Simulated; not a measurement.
# Co3W: convergence and cost, part 4 of 4

Aim, for Co3W: see how the level of the exchange-correlation grid moves the results.

DFT r2SCAN, scalar-relativistic, plane waves, PAW.

**6. Level of the exchange-correlation grid set to 4**

The input, input.yaml:

```yaml
crystal:
  lattice:
    - [3.5668730067, 0.0, 0.0]
    - [0.0, 3.5668730067, 0.0]
    - [0.0, 0.0, 3.5668730067]
  atoms:
    - { symbol: Co, position: [0.5, 0.5, 0.0], spin: -0.53 }
    - { symbol: Co, position: [0.5, 0.0, 0.5], spin: -0.53 }
    - { symbol: Co, position: [0.0, 0.5, 0.5], spin: -0.53 }
    - { symbol: W, position: [0.0, 0.0, 0.0], spin: 0.2 }
basis:
  ecutwfc: 500
  xc_grid: 4
kpoints:
  mp_grid: { grid: [12, 12, 12] }
hamiltonian:
  xc: r2scan
scf:
  occupations: { method: gaussian, width: 0.1 }
output:
  forces: true
  stress: true
  eigenvalues: true
  populations: true
magnetization:
  spin_polarized: true
```

Run with:

```console
$ dft run input.yaml --threads 1 --pin off --max-ram 2560MiB --backend cpu --events-out ev --progress --plain --runs-dir out
```

What it wrote:

```text
Warning: RAYON_NUM_THREADS=1 ignored (pool sized by the plan → 1); use --threads N
Engine: dft, x86_64-unknown-linux-gnu
Pseudopotentials: kind: paw
Pseudopotential: Co, paw, valence charge 17, recommended cutoff 500 eV (meta_gga), Co.paw
Pseudopotential: W, paw, valence charge 14, recommended cutoff 500 eV (meta_gga), W.paw
Functional definition: r2SCAN
  parameter k0 = 0.174
  parameter k1 = 0.065
  parameter a1 = 4.9479
  exchange = r2scan_x(k0 = k0, k1 = k1, a1 = a1)
  correlation = r2scan_c
Crystal: 4 atoms, lattice volume = 45.380 Å³
Basis set: ecut = 500 eV, 1189 PW (Γ), exchange–correlation on 108×108×108 points (64 copies of the dense FFT grid, shifted against one another)
Bands: 41, of which v1, the nominal top of the filled ones, is band 33 counted from 1 (32 counted from 0)
Symmetry: 48 space group operations
Space group: Pm-3m (ITA 221), of the structure as read, at distance tolerance 3.6e-5 Å
Magnetic group: BNS 221.92 (UNI 1594), of the structure as read, at distance tolerance 3.6e-5 Å
k-points: 84 of 1728
Non-local potential: Co, projectors of the file, l = 0: 3, l = 1: 2, l = 2: 3, l = 3: 1
Non-local potential: W, projectors of the file, l = 0: 3, l = 1: 2, l = 2: 2, l = 3: 1
PAW form: soft (Blöchl's): semilocal exchange-correlation on the pseudo side does not see the compensation charge
PAW frozen core: Co, regenerated for the run's functional (the file was generated under x = pbe(κ = 0.804, μ = 0.2195149727645171), c = pbe(β = 0.06672455060314922))
PAW frozen core: W, regenerated for the run's functional (the file was generated under x = pbe(κ = 0.804, μ = 0.2195149727645171), c = pbe(β = 0.06672455060314922))
PAW one-centre angular grid: Co, 590 points (default); XC on 160 Gauss nodes
PAW one-centre angular grid: W, 590 points (default); XC on 160 Gauss nodes
Initial density: superposition of atomic densities (chi_scale 0.1, normalization cell)
Starting moments: Σ|m| = 1.79 μB on 4 of 4 sites
Initial wavefunctions: pseudopotential atomic-orbital guess
Functional: x = r2scan, c = r2scan; τ floored in thin density (d = 2e-4 eV/Å³)
SCF iter   1: F=—  HF=-25788.975842 eV  |F-HF|=—  |Δ(HF+E_count)|=         —  Δρ=5.92e-2 (↑5.92e-2 ↓5.47e-2)  dr2=3.37e0  dr2_τ=3.19e-2  dr2_m=1.83e-2  M=-1.054 μB ∫|m|=1.659 μB  β_m=1.00  ethr=3.10e-3  ⟨swp⟩=5.6  Hψ=22095  notcnv=0
Mixer restart at iter 1: flushing history
preconditioner: auto → Kerker (q_TF=auto, 2.897 Å⁻¹)  [metal: Δε(μ)=0.011 eV  Ē_g=6.497 eV  σ=0.100 eV  W_gap=0.06  n_scr=18 (ndim 8)  ℏωp=31.7 eV  f_vac=0.000  D(μ)=2.35/eV (n_scr^D=26)]
spin=Collinear: Kerker preconditioning applied to the charge; magnetization (m = ρ↑ − ρ↓) channel mixes plain (no charge-response kernel on spin).
SCF iter   2: F=—  HF=-25788.236336 eV  |F-HF|=—  |Δ(HF+E_count)|=   7.40e-1  Δρ=2.44e-2 (↑2.44e-2 ↓2.13e-2)  dr2=9.98e-1  dr2_τ=2.38e-2  dr2_m=6.84e-3  M=-1.023 μB ∫|m|=1.764 μB  β_m=1.00  ethr=3.10e-3  ⟨swp⟩=2.3  Hψ=11605  notcnv=0  defer=245  κ⁻¹=1.0e0(r=1)
SCF iter   3: F=—  HF=-25789.402679 eV  |F-HF|=—  |Δ(HF+E_count)|=    1.17e0  Δρ=2.04e-2 (↑2.04e-2 ↓2.00e-2)  dr2=9.58e-1  dr2_τ=2.84e-3  dr2_m=1.23e-3  M=-1.005 μB ∫|m|=1.803 μB  β_m=1.00  ethr=1.53e-3  ⟨swp⟩=2.2  Hψ=8171  notcnv=0  defer=248  κ⁻¹=1.7e-2(r=2)
SCF iter   4: F=—  HF=-25790.888396 eV  |F-HF|=—  |Δ(HF+E_count)|=    1.49e0  Δρ=1.46e-2 (↑1.43e-2 ↓1.46e-2)  dr2=6.25e-1  dr2_τ=1.26e-3  dr2_m=3.68e-4  M=-0.979 μB ∫|m|=1.835 μB  β_m=1.00  ethr=1.47e-3  ⟨swp⟩=2.9  Hψ=10646  notcnv=0  defer=247  κ⁻¹=1.0e-2(r=3)
SCF iter   5: F=—  HF=-25791.195637 eV  |F-HF|=—  |Δ(HF+E_count)|=   3.07e-1  Δρ=8.41e-3 (↑8.41e-3 ↓7.91e-3)  dr2=8.82e-2  dr2_τ=2.80e-3  dr2_m=7.75e-4  M=-0.967 μB ∫|m|=1.886 μB  β_m=1.00  ethr=9.61e-4  ⟨swp⟩=3.0  Hψ=13786  notcnv=0  defer=256  κ⁻¹=1.2e-3(r=4)
SCF iter   6: F=—  HF=-25791.349745 eV  |F-HF|=—  |Δ(HF+E_count)|=         —  Δρ=4.83e-3 (↑4.12e-3 ↓4.83e-3)  dr2=1.93e-2  dr2_τ=3.36e-4  dr2_m=3.38e-4  M=-1.005 μB ∫|m|=1.901 μB  β_m=1.00  ethr=1.36e-4  ⟨swp⟩=3.2  Hψ=13489  notcnv=0  defer=256
Mixer restart at iter 6: flushing history
SCF iter   7: F=—  HF=-25791.367895 eV  |F-HF|=—  |Δ(HF+E_count)|=   1.82e-2  Δρ=5.34e-3 (↑5.34e-3 ↓4.51e-3)  dr2=2.97e-2  dr2_τ=3.43e-4  dr2_m=1.07e-4  M=-1.012 μB ∫|m|=1.913 μB  β_m=1.00  ethr=2.97e-5  ⟨swp⟩=1.0  Hψ=6888  notcnv=0  defer=256  κ⁻¹=1.0e0(r=1)
SCF iter   8: F=—  HF=-25791.341734 eV  |F-HF|=—  |Δ(HF+E_count)|=   2.62e-2  Δρ=6.82e-3 (↑6.82e-3 ↓5.76e-3)  dr2=3.95e-2  dr2_τ=4.73e-4  dr2_m=2.05e-4  M=-1.003 μB ∫|m|=1.898 μB  β_m=1.00  ethr=2.97e-5  ⟨swp⟩=2.0  Hψ=7489  notcnv=0  defer=256  κ⁻¹=5.0e-1(r=2)
SCF iter   9: F=—  HF=-25791.384523 eV  |F-HF|=—  |Δ(HF+E_count)|=   4.28e-2  Δρ=2.19e-3 (↑2.19e-3 ↓1.83e-3)  dr2=7.63e-3  dr2_τ=2.04e-5  dr2_m=3.49e-5  M=-1.021 μB ∫|m|=1.932 μB  β_m=1.00  ethr=2.97e-5  ⟨swp⟩=2.0  Hψ=13517  notcnv=0  defer=256  κ⁻¹=4.3e-3(r=3)
SCF iter  10: F=—  HF=-25791.385147 eV  |F-HF|=—  |Δ(HF+E_count)|=   6.25e-4  Δρ=1.13e-3 (↑1.13e-3 ↓8.13e-4)  dr2=1.47e-3  dr2_τ=7.66e-6  dr2_m=1.76e-5  M=-1.023 μB ∫|m|=1.940 μB  β_m=1.00  ethr=1.17e-5  ⟨swp⟩=1.5  Hψ=8146  notcnv=0  defer=252  κ⁻¹=2.2e-3(r=4)
SCF iter  11: F=—  HF=-25791.385784 eV  |F-HF|=—  |Δ(HF+E_count)|=   6.37e-4  Δρ=1.97e-4 (↑1.97e-4 ↓1.23e-4)  dr2=2.30e-5  dr2_τ=3.13e-7  dr2_m=2.03e-6  M=-1.026 μB ∫|m|=1.950 μB  β_m=1.00  ethr=2.27e-6  ⟨swp⟩=2.1  Hψ=9448  notcnv=0  defer=250  κ⁻¹=3.7e-4(r=5)
SCF iter  12: F=—  HF=-25791.385808 eV  |F-HF|=—  |Δ(HF+E_count)|=   2.43e-5  Δρ=8.61e-5 (↑8.36e-5 ↓8.61e-5)  dr2=1.05e-5  dr2_τ=5.21e-8  dr2_m=8.10e-8  M=-1.027 μB ∫|m|=1.952 μB  β_m=1.00  ethr=3.53e-8  ⟨swp⟩=2.0  Hψ=12458  notcnv=0  defer=250  κ⁻¹=5.0e-5(r=6)
SCF iter  13: F=—  HF=-25791.385818 eV  |F-HF|=—  |Δ(HF+E_count)|=   1.02e-5  Δρ=4.02e-5 (↑2.31e-5 ↓4.02e-5)  dr2=1.00e-6  dr2_τ=6.81e-8  dr2_m=8.27e-8  M=-1.027 μB ∫|m|=1.954 μB  β_m=1.00  ethr=1.61e-8  ⟨swp⟩=2.0  Hψ=12357  notcnv=0  defer=250  κ⁻¹=9.5e-6(r=7)
SCF iter  14: F=—  HF=-25791.385820 eV  |F-HF|=—  |Δ(HF+E_count)|=   1.60e-6  Δρ=2.37e-5 (↑2.37e-5 ↓2.13e-5)  dr2=6.48e-7  dr2_τ=8.41e-9  dr2_m=3.79e-9  M=-1.028 μB ∫|m|=1.954 μB  β_m=1.00  ethr=1.54e-9  ⟨swp⟩=2.0  Hψ=12361  notcnv=0  defer=250  κ⁻¹=3.0e-6(r=8)
SCF iter  15: F=—  HF=-25791.385820 eV  |F-HF|=—  |Δ(HF+E_count)|=   2.69e-7  Δρ=1.57e-5 (↑1.57e-5 ↓1.16e-5)  dr2=1.95e-7  dr2_τ=3.15e-9  dr2_m=8.82e-9  M=-1.028 μB ∫|m|=1.954 μB  β_m=1.00  ethr=9.98e-10  ⟨swp⟩=2.0  Hψ=9300  notcnv=0  defer=250  κ⁻¹=1.2e-6(r=8)
SCF iter  16: F=—  HF=-25791.385820 eV  |F-HF|=—  |Δ(HF+E_count)|=   2.94e-8  Δρ=4.98e-6 (↑4.80e-6 ↓4.98e-6)  dr2=1.72e-8  dr2_τ=5.82e-10  dr2_m=4.70e-10  M=-1.027 μB ∫|m|=1.955 μB  β_m=1.00  ethr=2.99e-10  ⟨swp⟩=2.0  Hψ=12369  notcnv=0  defer=250  κ⁻¹=1.5e-7(r=8)
SCF iter  17: F=—  HF=-25791.385820 eV  |F-HF|=—  |Δ(HF+E_count)|=   4.35e-8  Δρ=3.37e-6 (↑3.37e-6 ↓3.35e-6)  dr2=8.57e-9  dr2_τ=3.80e-10  dr2_m=3.87e-10  M=-1.027 μB ∫|m|=1.955 μB  β_m=1.00  ethr=2.65e-11  ⟨swp⟩=2.0  Hψ=9669  notcnv=0  defer=250  κ⁻¹=1.8e-7(r=8)
SCF iter  18: F=-25791.385820 eV  HF=-25791.385820 eV  |F-HF|=2.16e-8  |Δ(HF+E_count)|=   5.49e-8  Δρ=5.28e-6 (↑5.28e-6 ↓2.71e-6)  dr2=2.80e-8  dr2_τ=2.35e-10  dr2_m=1.02e-9  M=-1.028 μB ∫|m|=1.955 μB  ethr=1.32e-11  ⟨swp⟩=8.2  Hψ=26351  notcnv=0
SCF 1 converged in 18 iterations: F = -25791.385820 eV  dr2 = 2.80e-8
this state was not tested for a lower state beside it, because the mixer in use, unlike msr1, does not test its closes by its own steps (another_mixer; see scf.mixing.algorithm and scf.lower_state_search)
SCF converged after 18 iterations
Magnetization: -1.0275 μB (31.9862 up, 33.0138 down)
Absolute magnetization: 1.9557 μB (∫|ρ↑−ρ↓|, with the PAW one-centre terms)
Spin contamination: 0.1046 ħ² per cell (⟨S²⟩ above its minimum at these occupations)
Per-site moments (μB) at R_I (Å): [(-0.4821071416353153, 1.0403910374008882), (-0.48210714163531576, 1.0403910374008882), (-0.48210714163531526, 1.0403910374008882), (0.17927192256320565, 1.0403910374008882)]
Free energy (F): -25791.385820 eV
Harris-Foulkes:  -25791.385820 eV  (|F-HF|=2.16e-8)
Internal energy: -25791.379417 eV  (E = F + TS)
E sigma→0 (E₀):  -25791.382618 eV
Entropy (-TS):   -0.006403 eV (-1.601 meV/atom)
Fermi energy:    21.512099 eV
--- Per-component energies (eV) ---
  E_band       = -777.857941
  E_kinetic    = 1824.364297
  E_local      = -9156.159176  (includes V_loc(G=0)·N_el)
  E_nonlocal   = 1366.853459
  E_hartree    = 3870.639679
  E_xc         = -725.399906
  E_vxc        = -955.165195  (∫ρ·V_xc dr)
  E_paw        = -13164.249026  (= ΣΔE_a)
  E_vpaw       = -1657.122219  (= ΣTr[D̂ρ^β])
  E_aug_tail   = 0.000064  (compensation charges beyond the density's cutoff)
  E_vtau       = 58.078105  (kinetic-family band-sum trace: ∫τ·v_τ [+ j·A + Jᵃ·Aᵃ] dr)
  E_ewald      = -9805.955241
  E_core_change = -1.473567  (= ΣΔE_core)
  E_smearing   = -0.006403  (= −TS)
  E_closure    = -0.000000  (closes the sum)
  Σ components = -25791.385820   (vs F -25791.385820, Δ=0.00e0)
--- Forces (eV/Å), atoms counted from 1 ---
  atom   1  Co     0.00000000     0.00000000    -0.00000000
  atom   2  Co     0.00000000    -0.00000000    -0.00000000
  atom   3  Co     0.00000000    -0.00000000    -0.00000000
  atom   4  W     -0.00000000     0.00000000     0.00000000
  max |Σ_I F_I| component: 1.48e-28 eV/Å
--- Stress (GPa, compression-positive) ---
       -0.550032       0.000000       0.000000
       -0.000000      -0.550032       0.000000
        0.000000       0.000000      -0.550032
  P = ⅓ Tr σ = -0.5500 GPa (-5.500 kbar)
--- Band table (eV; the first three rows and the last of 168) ---
  k-point 0 ↑: bands = ["-76.7806", "-76.7331", "-76.7331", "-55.0802", "-38.7312", "-38.7312", "-38.7312", "-38.6595", "-38.6595", "-38.6595", "-38.3950", "-38.3950", "-38.3950", "-18.6754", "-18.6754", "-18.6754", "11.1579", "15.1096", "15.1096", "16.6677", "16.6677", "16.6677", "16.6971", "19.7950", "19.7950", "19.7950", "20.8756", "20.8756", "21.6950", "22.4421", "22.4421", "22.4421", "23.4558", "23.4558", "23.9339", "23.9339", "23.9339", "24.7727", "24.7727", "24.7727", "32.2427"]
  k-point 1 ↑: bands = ["-76.7799", "-76.7338", "-76.7331", "-55.0802", "-38.7296", "-38.7296", "-38.7290", "-38.6601", "-38.6601", "-38.6597", "-38.3973", "-38.3960", "-38.3960", "-18.6814", "-18.6758", "-18.6758", "11.2675", "15.1726", "15.1798", "16.7079", "16.7185", "16.7185", "16.7318", "19.7438", "19.8273", "19.8273", "20.8342", "20.8829", "21.6523", "22.1480", "22.1480", "22.4422", "23.0431", "23.3944", "23.5931", "23.5931", "23.9707", "24.7585", "25.3603", "25.3603", "32.4532"]
  k-point 2 ↑: bands = ["-76.7778", "-76.7359", "-76.7331", "-55.0801", "-38.7248", "-38.7248", "-38.7228", "-38.6619", "-38.6619", "-38.6603", "-38.4037", "-38.3988", "-38.3988", "-18.6977", "-18.6767", "-18.6767", "11.5886", "15.3535", "15.3639", "16.8253", "16.8339", "16.8701", "16.8701", "19.5959", "19.9224", "19.9224", "20.7131", "20.8998", "21.4738", "21.4738", "21.5227", "22.1924", "22.4426", "23.1498", "23.1498", "23.2314", "23.8546", "24.7209", "26.3657", "26.3657", "32.8124"]
  k-point 83 ↓: bands = ["-77.5661", "-77.5661", "-77.5661", "-54.9571", "-39.5494", "-39.4944", "-39.4944", "-39.4944", "-39.3179", "-39.3179", "-39.3179", "-39.3019", "-39.3019", "-18.5692", "-18.5692", "-18.5692", "15.2916", "15.2916", "15.2916", "16.1907", "18.8526", "18.8526", "18.8526", "19.1121", "19.1121", "19.1949", "19.1949", "19.1949", "20.7412", "21.0091", "21.0091", "21.0091", "21.4534", "21.4534", "21.4534", "22.7113", "22.7113", "22.7113", "24.1851", "24.1851", "29.1502"]
--- Löwdin populations: 4 sites ---
  site symbol       q [e]    m [muB]
     0     Co     16.7620    -0.4819
     1     Co     16.7620    -0.4819
     2     Co     16.7620    -0.4819
     3      W     13.9252     0.3025
  spilling = 0.012136 (of n_electrons = 65.000000)
```

Wall time 36 s (1 thread of Intel Xeon 6975P-C (Granite Rapids), shared host); peak memory 0.73 GiB.

Result: -6447.8457 eV/atom at zero smearing, pressure -0.55 GPa and no gap on the mesh. Site moments in spheres: Co -0.48 (×3), W +0.18 μB; cell moment -1.03 μB. The log warns that the state wasn't tested for a lower one.

**7. Summary: the level of the exchange-correlation grid**

Energies are per atom, extrapolated to zero smearing, and count from the run at 4. Pressure is positive in compression.

| level | ΔE (meV/atom) | pressure (GPa) | cell moment (μB) | SCF cycles | CPU time |
| --- | --- | --- | --- | --- | --- |
| 1 | -0.27 | -0.51 | -1.03 | 18 | 36 s |
| 2 | -0.01 | -0.55 | -1.03 | 18 | 36 s |
| 3 | 0.00 | -0.55 | -1.03 | 18 | 36 s |
| 4 | 0.00 | -0.55 | -1.03 | 18 | 36 s |

The times were taken beside other jobs on the same host; read them as orders of magnitude.

**8. Results**

This closing draws on all 4 parts.

```
                                                                  quantity  value
level of the exchange-correlation grid: within 10 and 1 meV/atom of 4 from   1; 1
```

The level of the exchange-correlation grid hardly matters here: all runs agree within 0.27 meV/atom. Other magnetic orders or occupations could lie lower; they were not searched in full. Spin-orbit coupling is left out for W. The small moment in this metal comes from r2SCAN alone, which enlarges such moments; no other functional was run here.
